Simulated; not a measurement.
# Al4NF: a trial structure relaxed, part 2 of 3

Aim: relax a trial structure of Al4NF and see where it ends.

DFT PBE, scalar-relativistic, plane waves, PAW. The steps go on from the part before.

### Step 4. Coarse relaxation

input.yaml reads:

```yaml
crystal:
  lattice:
    - [0.0, 3.4434769, 3.4434769]
    - [3.4434769, 0.0, 3.4434769]
    - [3.4434769, 3.4434769, 0.0]
  atoms:
    - { symbol: Al, position: [0.87291601, 0.37569466, 0.37569466] }
    - { symbol: Al, position: [0.37569466, 0.37569466, 0.37569466] }
    - { symbol: Al, position: [0.37569466, 0.87291601, 0.37569466] }
    - { symbol: Al, position: [0.37569466, 0.37569466, 0.87291601] }
    - { symbol: "N", position: [0.0, 0.0, 0.0] }
    - { symbol: F, position: [0.75, 0.75, 0.75] }
basis:
  ecutwfc: 420
kpoints:
  mp_grid: { grid: [4, 4, 4] }
hamiltonian:
  xc: pbe
scf:
  occupations: { method: gaussian, width: 0.1 }
  lower_state_search: "off"
output:
  forces: true
  stress: true
  eigenvalues: true
relax:
  adjacent_minimum: "off"
  f_tol: 0.04
  max_steps: 70
  cell: { stress_tol: 0.4 }
```

Run with:

```bash
> dft run input.yaml --threads 1 --pin off --max-ram 2560MiB --backend cpu --events-out ev --progress --plain --runs-dir out
```

Log:

```text
Warning: RAYON_NUM_THREADS=1 ignored (pool sized by the plan → 1); use --threads N
Engine: dft, x86_64-unknown-linux-gnu
Pseudopotentials: kind: paw
Pseudopotential: Al, paw, valence charge 3, recommended cutoff 420 eV (normal), Al.paw
Pseudopotential: N, paw, valence charge 5, recommended cutoff 420 eV (normal), N.paw
Pseudopotential: F, paw, valence charge 7, recommended cutoff 420 eV (normal), F.paw
Functional definition: PBE
  parameter kappa = 0.804
  parameter beta = 0.06672455060314922
  exchange = pbe_x(kappa = kappa, mu = beta*pi^2/3)
  correlation = pbe_c(beta = beta)
Crystal: 6 atoms, lattice volume = 81.662 Å³
Basis set: ecut = 420 eV, 1639 PW (Γ), exchange–correlation on 72×72×72 points (8 copies of the dense FFT grid, shifted against one another)
Bands: 18, of which v1, the nominal top of the filled ones, is band 12 counted from 1 (11 counted from 0)
Symmetry: 24 space group operations
Space group: F-43m (ITA 216), of the structure as read, at distance tolerance 4.3e-5 Å
k-points: 8 of 64 (time reversal used)
Non-local potential: Al, projectors of the file, l = 0: 2, l = 1: 2, l = 2: 1
Non-local potential: N, projectors of the file, l = 0: 2, l = 1: 2, l = 2: 1
Non-local potential: F, projectors of the file, l = 0: 2, l = 1: 2, l = 2: 1
PAW form: soft (Blöchl's): semilocal exchange-correlation on the pseudo side does not see the compensation charge
PAW one-centre angular grid: Al, 110 points (default); XC on 64 Gauss nodes
PAW one-centre angular grid: N, 110 points (default); XC on 64 Gauss nodes
PAW one-centre angular grid: F, 110 points (default); XC on 64 Gauss nodes
Initial density: superposition of atomic densities (neutral atoms: chi_scale 0, normalization atom), corrected by the library's trained network
Initial wavefunctions: pseudopotential atomic-orbital guess
Functional: x = pbe(κ = 0.804, μ = 0.2195149727645171), c = pbe(β = 0.06672455060314922)
SCF iter   1: F=—  HF=-3334.416122 eV  |F-HF|=—  |Δ(HF+E_count)|=         —  Δρ=7.21e-3  dr2=9.47e-2  ethr=1.77e-3  ⟨swp⟩=6.4  Hψ=831  notcnv=0
preconditioner: auto → none  [insulator: Δε(μ)=0.210 eV  Ē_g=7.349 eV  σ=0.100 eV  W_gap=0.54  n_scr=14 (ndim 8)  ℏωp=19.3 eV  f_vac=0.000  D(μ)=2.05/eV (n_scr^D=14)  ε∞_Penn≈7.9]
SCF iter   2: F=—  HF=-3334.398234 eV  |F-HF|=—  |Δ(HF+E_count)|=   1.79e-2  Δρ=2.59e-3  dr2=1.07e-2  ethr=3.94e-4  ⟨swp⟩=1.1  Hψ=209  notcnv=0
SCF iter   3: F=—  HF=-3334.396902 eV  |F-HF|=—  |Δ(HF+E_count)|=   1.33e-3  Δρ=6.82e-4  dr2=7.40e-4  ethr=4.46e-5  ⟨swp⟩=2.6  Hψ=209  notcnv=0
SCF iter   4: F=—  HF=-3334.396777 eV  |F-HF|=—  |Δ(HF+E_count)|=   1.25e-4  Δρ=2.54e-4  dr2=3.81e-5  ethr=3.08e-6  ⟨swp⟩=2.0  Hψ=199  notcnv=0
SCF iter   5: F=—  HF=-3334.396797 eV  |F-HF|=—  |Δ(HF+E_count)|=   2.05e-5  Δρ=4.29e-5  dr2=1.18e-6  ethr=1.59e-7  ⟨swp⟩=2.5  Hψ=215  notcnv=0
SCF iter   6: F=-3334.396798 eV  HF=-3334.396798 eV  |F-HF|=5.48e-8  |Δ(HF+E_count)|=   9.22e-7  Δρ=1.00e-5  dr2=3.92e-8  ethr=4.17e-10  ⟨swp⟩=8.2  Hψ=767  notcnv=0
SCF 1 converged in 6 iterations: F = -3334.396798 eV  dr2 = 3.92e-8
relax step   1: F+E_penalty+E_count = -3334.39679803 eV  Δ(F+E_penalty+E_count) = +0.000e0 eV  max|allowed force component| = 3.560e-1 eV/Å  Δτ_max = 0.0000 Å  P = +18.795 GPa  Ω = 81.662 Å³  (6 SCF iters, dr2 threshold 1.00e-7 eV, accepted)
Crystal: 6 atoms, lattice volume = 92.420 Å³
Basis set: ecut = 420 eV, 1807 PW (Γ), exchange–correlation on 72×72×72 points (8 copies of the dense FFT grid, shifted against one another)
Initial density: handed on by an earlier stage of this run
Initial wavefunctions: those handed on with the density
iter 1 solved again at ethr=2.95e-3 eV; its pass at ethr=3.10e-3 eV (dr2=7.07e-1 eV) is discarded
SCF iter   1: F=—  HF=-3335.336436 eV  |F-HF|=—  |Δ(HF+E_count)|=         —  Δρ=2.11e-2  dr2=7.07e-1  ethr=2.95e-3  ⟨swp⟩=1.0  Hψ=939  notcnv=0
preconditioner: auto → Kerker (q_TF=auto, 2.179 Å⁻¹)  [metal: Δε(μ)=0.061 eV  Ē_g=6.949 eV  σ=0.100 eV  W_gap=0.32  n_scr=14 (ndim 8)  ℏωp=18.1 eV  f_vac=0.000  D(μ)=3.37/eV (n_scr^D=26)]
SCF iter   2: F=—  HF=-3335.204304 eV  |F-HF|=—  |Δ(HF+E_count)|=   1.32e-1  Δρ=8.77e-3  dr2=2.03e-1  ethr=2.95e-3  ⟨swp⟩=1.8  Hψ=155  notcnv=0
preconditioner: auto → none  [insulator: Δε(μ)=0.121 eV  Ē_g=6.823 eV  σ=0.100 eV  W_gap=0.52  n_scr=14 (ndim 8)  ℏωp=18.1 eV  f_vac=0.000  D(μ)=3.24/eV (n_scr^D=26)  ε∞_Penn≈8.1]
SCF iter   3: F=—  HF=-3335.135902 eV  |F-HF|=—  |Δ(HF+E_count)|=   6.84e-2  Δρ=2.74e-3  dr2=4.77e-3  ethr=8.45e-4  ⟨swp⟩=2.9  Hψ=314  notcnv=0  defer=8
SCF iter   4: F=—  HF=-3335.134957 eV  |F-HF|=—  |Δ(HF+E_count)|=   9.45e-4  Δρ=5.63e-4  dr2=2.90e-4  ethr=1.99e-5  ⟨swp⟩=2.0  Hψ=215  notcnv=0  defer=8
SCF iter   5: F=—  HF=-3335.134949 eV  |F-HF|=—  |Δ(HF+E_count)|=   8.01e-6  Δρ=7.89e-5  dr2=5.23e-6  ethr=1.21e-6  ⟨swp⟩=2.0  Hψ=225  notcnv=0  defer=8
SCF iter   6: F=-3335.134953 eV  HF=-3335.134953 eV  |F-HF|=4.21e-8  |Δ(HF+E_count)|=   4.09e-6  Δρ=1.57e-5  dr2=2.50e-7  ethr=2.50e-9  ⟨swp⟩=7.9  Hψ=717  notcnv=0
SCF 2 converged in 6 iterations: F = -3335.134953 eV  dr2 = 2.50e-7
relax step   2: F+E_penalty+E_count = -3335.13495335 eV  Δ(F+E_penalty+E_count) = -7.382e-1 eV  max|allowed force component| = 1.673e-1 eV/Å  Δτ_max = 0.0065 Å  P = +4.687 GPa  Ω = 92.420 Å³  energy of the carried Pulay correction = -1.897e-2 eV  (6 SCF iters, dr2 threshold 6.00e-7 eV, accepted)
Crystal: 6 atoms, lattice volume = 96.644 Å³
Basis set: ecut = 420 eV, 1917 PW (Γ), exchange–correlation on 72×72×72 points (8 copies of the dense FFT grid, shifted against one another)
iter 1 solved again at ethr=3.89e-4 eV; its pass at ethr=3.10e-3 eV (dr2=9.33e-2 eV) is discarded
SCF iter   1: F=—  HF=-3335.229181 eV  |F-HF|=—  |Δ(HF+E_count)|=         —  Δρ=7.61e-3  dr2=9.39e-2  ethr=3.89e-4  ⟨swp⟩=1.0  Hψ=910  notcnv=0
preconditioner: auto → Kerker (q_TF=auto, 2.163 Å⁻¹)  [metal: Δε(μ)=0.072 eV  Ē_g=6.585 eV  σ=0.100 eV  W_gap=0.35  n_scr=14 (ndim 8)  ℏωp=17.7 eV  f_vac=0.000  D(μ)=3.84/eV (n_scr^D=26)]
SCF iter   2: F=—  HF=-3335.213313 eV  |F-HF|=—  |Δ(HF+E_count)|=   1.59e-2  Δρ=3.15e-3  dr2=2.62e-2  ethr=3.89e-4  ⟨swp⟩=1.0  Hψ=144  notcnv=0
SCF iter   3: F=—  HF=-3335.205817 eV  |F-HF|=—  |Δ(HF+E_count)|=   7.50e-3  Δρ=9.16e-4  dr2=2.66e-3  ethr=1.09e-4  ⟨swp⟩=1.8  Hψ=204  notcnv=0
SCF iter   4: F=—  HF=-3335.205127 eV  |F-HF|=—  |Δ(HF+E_count)|=   6.90e-4  Δρ=3.37e-4  dr2=1.50e-4  ethr=1.11e-5  ⟨swp⟩=1.6  Hψ=217  notcnv=0
SCF iter   5: F=—  HF=-3335.205068 eV  |F-HF|=—  |Δ(HF+E_count)|=   5.90e-5  Δρ=6.16e-5  dr2=4.51e-6  ethr=6.24e-7  ⟨swp⟩=2.1  Hψ=235  notcnv=0
SCF iter   6: F=-3335.205068 eV  HF=-3335.205068 eV  |F-HF|=9.91e-11  |Δ(HF+E_count)|=   6.11e-7  Δρ=9.14e-6  dr2=8.82e-8  ethr=2.50e-9  ⟨swp⟩=6.1  Hψ=689  notcnv=0
SCF 3 converged in 6 iterations: F = -3335.205068 eV  dr2 = 8.82e-8
relax step   3: F+E_penalty+E_count = -3335.20506828 eV  Δ(F+E_penalty+E_count) = -7.011e-2 eV  max|allowed force component| = 4.927e-2 eV/Å  Δτ_max = 0.0062 Å  P = +0.917 GPa  Ω = 96.644 Å³  energy of the carried Pulay correction = -2.579e-2 eV  (6 SCF iters, dr2 threshold 6.00e-7 eV, accepted)
Crystal: 6 atoms, lattice volume = 97.739 Å³
iter 1 solved again at ethr=2.60e-5 eV; its pass at ethr=3.10e-3 eV (dr2=6.23e-3 eV) is discarded
SCF iter   1: F=—  HF=-3335.208728 eV  |F-HF|=—  |Δ(HF+E_count)|=         —  Δρ=1.92e-3  dr2=6.08e-3  ethr=2.60e-5  ⟨swp⟩=1.0  Hψ=794  notcnv=0
preconditioner: auto → Kerker (q_TF=auto, 2.159 Å⁻¹)  [metal: Δε(μ)=0.051 eV  Ē_g=6.480 eV  σ=0.100 eV  W_gap=0.28  n_scr=14 (ndim 8)  ℏωp=17.6 eV  f_vac=0.000  D(μ)=3.85/eV (n_scr^D=26)]
SCF iter   2: F=—  HF=-3335.207689 eV  |F-HF|=—  |Δ(HF+E_count)|=   1.04e-3  Δρ=7.87e-4  dr2=1.55e-3  ethr=2.53e-5  ⟨swp⟩=1.0  Hψ=144  notcnv=0
SCF iter   3: F=—  HF=-3335.207265 eV  |F-HF|=—  |Δ(HF+E_count)|=   4.24e-4  Δρ=2.56e-4  dr2=1.92e-4  ethr=6.45e-6  ⟨swp⟩=1.8  Hψ=203  notcnv=0
SCF iter   4: F=—  HF=-3335.207172 eV  |F-HF|=—  |Δ(HF+E_count)|=   9.28e-5  Δρ=8.26e-5  dr2=9.54e-6  ethr=8.01e-7  ⟨swp⟩=2.5  Hψ=231  notcnv=0
SCF iter   5: F=—  HF=-3335.207170 eV  |F-HF|=—  |Δ(HF+E_count)|=   1.56e-6  Δρ=2.23e-5  dr2=6.96e-7  ethr=3.97e-8  ⟨swp⟩=2.0  Hψ=204  notcnv=0
SCF iter   6: F=-3335.207170 eV  HF=-3335.207170 eV  |F-HF|=2.82e-9  |Δ(HF+E_count)|=   4.16e-8  Δρ=3.07e-6  dr2=8.95e-9  ethr=2.50e-9  ⟨swp⟩=4.9  Hψ=576  notcnv=0
SCF 4 converged in 6 iterations: F = -3335.207170 eV  dr2 = 8.95e-9
relax step   4: F+E_penalty+E_count = -3335.20717031 eV  Δ(F+E_penalty+E_count) = -2.102e-3 eV  max|allowed force component| = 8.057e-3 eV/Å  Δτ_max = 0.0024 Å  P = +0.061 GPa  Ω = 97.739 Å³  energy of the carried Pulay correction = -2.751e-2 eV  (6 SCF iters, dr2 threshold 6.00e-7 eV, accepted)
Initial wavefunctions: pseudopotential atomic-orbital guess (no wavefunctions were taken with the density)
iter 1 solved again at ethr=3.82e-6 eV; its pass at ethr=3.10e-3 eV (dr2=9.17e-4 eV) is discarded
SCF iter   1: F=—  HF=-3335.285799 eV  |F-HF|=—  |Δ(HF+E_count)|=         —  Δρ=1.96e-3  dr2=8.40e-4  ethr=3.82e-6  ⟨swp⟩=2.1  Hψ=1139  notcnv=0
preconditioner: auto → Kerker (q_TF=auto, 2.159 Å⁻¹)  [metal: Δε(μ)=0.056 eV  Ē_g=6.460 eV  σ=0.100 eV  W_gap=0.30  n_scr=14 (ndim 8)  ℏωp=17.6 eV  f_vac=0.000  D(μ)=3.81/eV (n_scr^D=26)]
SCF iter   2: F=—  HF=-3335.286290 eV  |F-HF|=—  |Δ(HF+E_count)|=   4.91e-4  Δρ=8.21e-4  dr2=1.14e-4  ethr=3.50e-6  ⟨swp⟩=2.0  Hψ=213  notcnv=0
SCF iter   3: F=—  HF=-3335.286526 eV  |F-HF|=—  |Δ(HF+E_count)|=   2.37e-4  Δρ=1.75e-4  dr2=8.86e-6  ethr=4.74e-7  ⟨swp⟩=2.1  Hψ=229  notcnv=0
SCF iter   4: F=—  HF=-3335.286499 eV  |F-HF|=—  |Δ(HF+E_count)|=   2.73e-5  Δρ=7.73e-6  dr2=8.32e-8  ethr=3.69e-8  ⟨swp⟩=2.9  Hψ=252  notcnv=0
SCF iter   5: F=—  HF=-3335.286498 eV  |F-HF|=—  |Δ(HF+E_count)|=   1.21e-6  Δρ=2.09e-6  dr2=1.05e-8  ethr=3.47e-10  ⟨swp⟩=2.1  Hψ=231  notcnv=0
SCF iter   6: F=-3335.286498 eV  HF=-3335.286498 eV  |F-HF|=1.79e-10  |Δ(HF+E_count)|=   2.53e-9  Δρ=5.39e-7  dr2=4.16e-10  ethr=1.60e-11  ⟨swp⟩=4.0  Hψ=456  notcnv=0
SCF 5 converged in 6 iterations: F = -3335.286498 eV  dr2 = 4.16e-10
relax step   5: F+E_penalty+E_count = -3335.28649798 eV  Δ(F+E_penalty+E_count) = -7.933e-2 eV  max|allowed force component| = 7.811e-3 eV/Å  Δτ_max = 0.0000 Å  P = +1.218 GPa  Ω = 97.739 Å³  stress off target by 1.22e0 GPa  SCF on the basis re-selected at this cell (its energy is not comparable with the rows above)  (6 SCF iters)
basis re-selected at this cell: Δ(F+E_penalty+E_count) = -7.933e-2 eV, ΔP = +1.156 GPa vs the last step (what re-selecting the basis moved, of the pressure what is left beyond the Pulay correction that the steps carried, after the strain that the cell walked since its last selection, with what the two solves' SCF thresholds leave and, on support functions, any second-order correction that the steps lacked; it is no measure of the basis error at this ecutwfc). This SCF's stress stands 1.22e0 GPa from its target on what of the cell is left free (relax.cell.stress_tol is 4.00e-1 GPa) and its largest allowed force component is 7.81e-3 eV/Å (relax.f_tol is 4.00e-2 eV/Å): not within both, so this SCF does not close the relaxation
Crystal: 6 atoms, lattice volume = 99.463 Å³
iter 1 solved again at ethr=5.83e-5 eV; its pass at ethr=3.10e-3 eV (dr2=1.40e-2 eV) is discarded
SCF iter   1: F=—  HF=-3335.294137 eV  |F-HF|=—  |Δ(HF+E_count)|=         —  Δρ=3.04e-3  dr2=1.46e-2  ethr=5.83e-5  ⟨swp⟩=1.0  Hψ=877  notcnv=0
preconditioner: auto → Kerker (q_TF=auto, 2.153 Å⁻¹)  [metal: Δε(μ)=0.052 eV  Ē_g=6.414 eV  σ=0.100 eV  W_gap=0.29  n_scr=14 (ndim 8)  ℏωp=17.5 eV  f_vac=0.000  D(μ)=4.13/eV (n_scr^D=26)]
SCF iter   2: F=—  HF=-3335.291719 eV  |F-HF|=—  |Δ(HF+E_count)|=   2.42e-3  Δρ=1.16e-3  dr2=3.55e-3  ethr=5.83e-5  ⟨swp⟩=1.0  Hψ=144  notcnv=0
SCF iter   3: F=—  HF=-3335.290768 eV  |F-HF|=—  |Δ(HF+E_count)|=   9.51e-4  Δρ=4.18e-4  dr2=5.43e-4  ethr=1.48e-5  ⟨swp⟩=1.2  Hψ=163  notcnv=0
SCF iter   4: F=—  HF=-3335.290585 eV  |F-HF|=—  |Δ(HF+E_count)|=   1.82e-4  Δρ=1.42e-4  dr2=2.14e-5  ethr=2.26e-6  ⟨swp⟩=2.8  Hψ=231  notcnv=0
SCF iter   5: F=—  HF=-3335.290584 eV  |F-HF|=—  |Δ(HF+E_count)|=   1.61e-6  Δρ=3.63e-5  dr2=2.09e-6  ethr=8.92e-8  ⟨swp⟩=2.4  Hψ=228  notcnv=0
SCF iter   6: F=-3335.290584 eV  HF=-3335.290584 eV  |F-HF|=6.17e-9  |Δ(HF+E_count)|=   6.22e-8  Δρ=4.65e-6  dr2=1.90e-8  ethr=2.50e-9  ⟨swp⟩=5.1  Hψ=643  notcnv=0
SCF 6 converged in 6 iterations: F = -3335.290584 eV  dr2 = 1.90e-8
relax step   6: F+E_penalty+E_count = -3335.29058390 eV  Δ(F+E_penalty+E_count) = -4.086e-3 eV  max|allowed force component| = 1.397e-2 eV/Å  Δτ_max = 0.0000 Å  P = +0.099 GPa  Ω = 99.463 Å³  energy of the carried Pulay correction = -2.908e-3 eV  (6 SCF iters, dr2 threshold 6.00e-7 eV, accepted)
iter 1 solved again at ethr=1.64e-7 eV; its pass at ethr=3.10e-3 eV (dr2=3.94e-5 eV) is discarded
SCF iter   1: F=—  HF=-3335.293157 eV  |F-HF|=—  |Δ(HF+E_count)|=         —  Δρ=8.79e-5  dr2=1.50e-6  ethr=1.64e-7  ⟨swp⟩=3.0  Hψ=1246  notcnv=0
preconditioner: auto → Kerker (q_TF=auto, 2.153 Å⁻¹)  [metal: Δε(μ)=0.064 eV  Ē_g=6.384 eV  σ=0.100 eV  W_gap=0.35  n_scr=14 (ndim 8)  ℏωp=17.5 eV  f_vac=0.000  D(μ)=4.04/eV (n_scr^D=26)]
SCF iter   2: F=—  HF=-3335.293122 eV  |F-HF|=—  |Δ(HF+E_count)|=   3.52e-5  Δρ=3.83e-5  dr2=2.33e-7  ethr=6.24e-9  ⟨swp⟩=2.0  Hψ=213  notcnv=0
SCF iter   3: F=—  HF=-3335.293123 eV  |F-HF|=—  |Δ(HF+E_count)|=   9.31e-7  Δρ=7.54e-6  dr2=1.41e-8  ethr=9.71e-10  ⟨swp⟩=2.0  Hψ=229  notcnv=0
iter 4 did not close the SCF: its close was put off for the readings that it lacked (scf_convergence_deferred on its scf_iter line)
SCF iter   4: F=-3335.293123 eV  HF=-3335.293123 eV  |F-HF|=7.69e-11  |Δ(HF+E_count)|=   3.91e-8  Δρ=6.12e-7  dr2=3.54e-10  ethr=5.86e-11  ⟨swp⟩=2.0  Hψ=227  notcnv=0
iter 5 did not close the SCF: its close was put off for the readings that it lacked (scf_convergence_deferred on its scf_iter line)
SCF iter   5: F=-3335.293123 eV  HF=-3335.293123 eV  |F-HF|=4.09e-12  |Δ(HF+E_count)|=  1.96e-10  Δρ=1.51e-7  dr2=2.66e-11  ethr=1.47e-12  ⟨swp⟩=2.0  Hψ=224  notcnv=0
SCF iter   6: F=-3335.293123 eV  HF=-3335.293123 eV  |F-HF|=1.36e-12  |Δ(HF+E_count)|=  1.09e-11  Δρ=2.86e-8  dr2=1.78e-12  ethr=1.00e-12  ⟨swp⟩=1.2  Hψ=324  notcnv=0
SCF 7 converged in 6 iterations: F = -3335.293123 eV  dr2 = 1.78e-12
relax step   7: F+E_penalty+E_count = -3335.29312258 eV  Δ(F+E_penalty+E_count) = -2.539e-3 eV  max|allowed force component| = 1.398e-2 eV/Å  Δτ_max = 0.0000 Å  P = +0.111 GPa  Ω = 99.463 Å³  stress off target by 1.11e-1 GPa  SCF on the basis re-selected at this cell (its energy is not comparable with the rows above)  (6 SCF iters)
basis re-selected at this cell: Δ(F+E_penalty+E_count) = -2.539e-3 eV, ΔP = +0.012 GPa vs the last step (what re-selecting the basis moved, of the pressure what is left beyond the Pulay correction that the steps carried, after the strain that the cell walked since its last selection, with what the two solves' SCF thresholds leave and, on support functions, any second-order correction that the steps lacked; it is no measure of the basis error at this ecutwfc). This SCF's stress stands 1.11e-1 GPa from its target on what of the cell is left free (relax.cell.stress_tol is 4.00e-1 GPa) and its largest allowed force component is 1.40e-2 eV/Å (relax.f_tol is 4.00e-2 eV/Å): within both
SCF converged after 6 iterations
Free energy (F): -3335.293123 eV
Harris-Foulkes:  -3335.293123 eV  (|F-HF|=1.36e-12)
Internal energy: -3335.272920 eV  (E = F + TS)
E sigma→0 (E₀):  -3335.283021 eV
Entropy (-TS):   -0.020203 eV (-3.367 meV/atom)
Fermi energy:    5.012275 eV
--- Per-component energies (eV) ---
  E_band       = -15.635066
  E_kinetic    = 407.183397
  E_local      = -945.459742  (includes V_loc(G=0)·N_el)
  E_nonlocal   = 165.118706
  E_hartree    = 369.349521
  E_xc         = -291.442652
  E_vxc        = -284.302548  (∫ρ·V_xc dr)
  E_paw        = -2194.639126  (= ΣΔE_a)
  E_vpaw       = -96.876015  (= ΣTr[D̂ρ^β])
  E_aug_tail   = 0.002103  (compensation charges beyond the density's cutoff)
  E_ewald      = -845.385127
  E_smearing   = -0.020203  (= −TS)
  E_closure    = 0.000000  (closes the sum)
  Σ components = -3335.293123   (vs F -3335.293123, Δ=0.00e0)
--- Forces (eV/Å), atoms counted from 1 ---
  atom   1  Al    -0.01398238     0.01398238     0.01398238
  atom   2  Al    -0.01398238    -0.01398238    -0.01398238
  atom   3  Al     0.01398238    -0.01398238     0.01398238
  atom   4  Al     0.01398238     0.01398238    -0.01398238
  atom   5  N      0.00000000    -0.00000000    -0.00000000
  atom   6  F      0.00000000     0.00000000     0.00000000
  max |Σ_I F_I| component: 2.04e-16 eV/Å
--- Stress (GPa, compression-positive) ---
        0.111485      -0.000000       0.000000
       -0.000000       0.111485       0.000000
       -0.000000       0.000000       0.111485
  P = ⅓ Tr σ = 0.1115 GPa (1.115 kbar)
--- Band table (eV; the first three rows and the last of 8) ---
  k-point 0: bands = ["-16.4675", "-7.4542", "-3.5427", "0.7738", "1.4295", "1.4295", "1.4295", "2.6713", "2.6713", "2.6713", "4.0582", "4.0582", "4.0582", "6.2413", "6.2413", "6.2413", "6.5426", "6.5426"]
  k-point 1: bands = ["-16.4645", "-7.3725", "-3.5134", "-0.3057", "1.2902", "1.2902", "1.3429", "2.5665", "2.5665", "3.0445", "3.9699", "3.9699", "5.0346", "6.2051", "6.2051", "6.4646", "7.8339", "7.8339"]
  k-point 2: bands = ["-16.4615", "-7.2842", "-3.4610", "-1.1472", "1.2361", "1.2361", "1.7748", "2.2375", "2.2375", "2.8290", "4.1463", "4.1463", "4.8750", "6.5379", "6.5379", "8.5034", "9.1082", "9.1082"]
  k-point 7: bands = ["-16.4597", "-7.2409", "-2.6083", "-2.5453", "0.7802", "0.8832", "1.4608", "1.8566", "3.1745", "3.4974", "4.1377", "5.4425", "6.1403", "6.3147", "6.5881", "6.6688", "9.2295", "9.4820"]
--- Relaxed structure (5 steps of the walk, 5 accepted, 2 SCFs on fresh bases) ---
  F+E_penalty+E_count = -3335.29312258 eV   max|allowed force component| = 1.398e-2 eV/Å   (the final SCF, on the basis selected at the relaxed cell)
  cell:  # Å, volume = 99.4630 Å³
    - [2.1778832891326594e-33, 3.6774250144356735, 3.6774250144356735]
    - [3.6774250144356735, 3.13982916983679e-33, 3.6774250144356735]
    - [3.6774250144356735, 3.6774250144356735, 4.023557570897642e-33]
  atoms:
    - { symbol: Al, position: [0.8767148863205827, 0.3744283712264724, 0.37442837122647243] }
    - { symbol: Al, position: [0.3744283712264724, 0.3744283712264724, 0.3744283712264724] }
    - { symbol: Al, position: [0.3744283712264724, 0.8767148863205827, 0.37442837122647243] }
    - { symbol: Al, position: [0.3744283712264724, 0.3744283712264724, 0.8767148863205827] }
    - { symbol: N, position: [2.0895477909668335e-17, 2.0811352104160268e-17, 2.0884982682470445e-17] }
    - { symbol: F, position: [0.7499999999999999, 0.7499999999999999, 0.7499999999999999] }
```

It took 27 s on 1 thread of Intel Xeon at 2.50GHz (Skylake/Cascade Lake), shared host; peak memory 0.35 GiB.

Relaxation path:

```csv
step,E - E(step 1) (eV/cell),largest force component (eV/Å),pressure (GPa),volume (Å³)
1,0.0000,0.3560,18.80,81.66
2,-0.7382,0.1673,4.69,92.42
3,-0.8083,0.0493,0.92,96.64
4,-0.8104,0.0081,0.06,97.74
5,-0.8897,0.0078,1.22,97.74
6,-0.8938,0.0140,0.10,99.46
7,-0.8963,0.0140,0.11,99.46
```

Step 1 is the start. Steps 5, 7 each repeat the geometry before them on a plane-wave basis chosen anew, so the energy can jump there without any move.

Lengths and angles in the start's conventional setting:

|  | before | after | change |
| --- | --- | --- | --- |
| a (Å) | 6.887 | 7.355 | +6.8 % |
| b (Å) | 6.887 | 7.355 | +6.8 % |
| c (Å) | 6.887 | 7.355 | +6.8 % |
| volume (Å³/atom) | 13.61 | 16.58 | +21.8 % |
| shortest distance (Å) | 2.421 | 2.588 | +6.9 % |
| space group (0.01 Å) | F-43m | F-43m | same |

The run keeps the 24 symmetry operations of the start, so it could not have lowered the symmetry.

(Continued in part 3 of 3.)
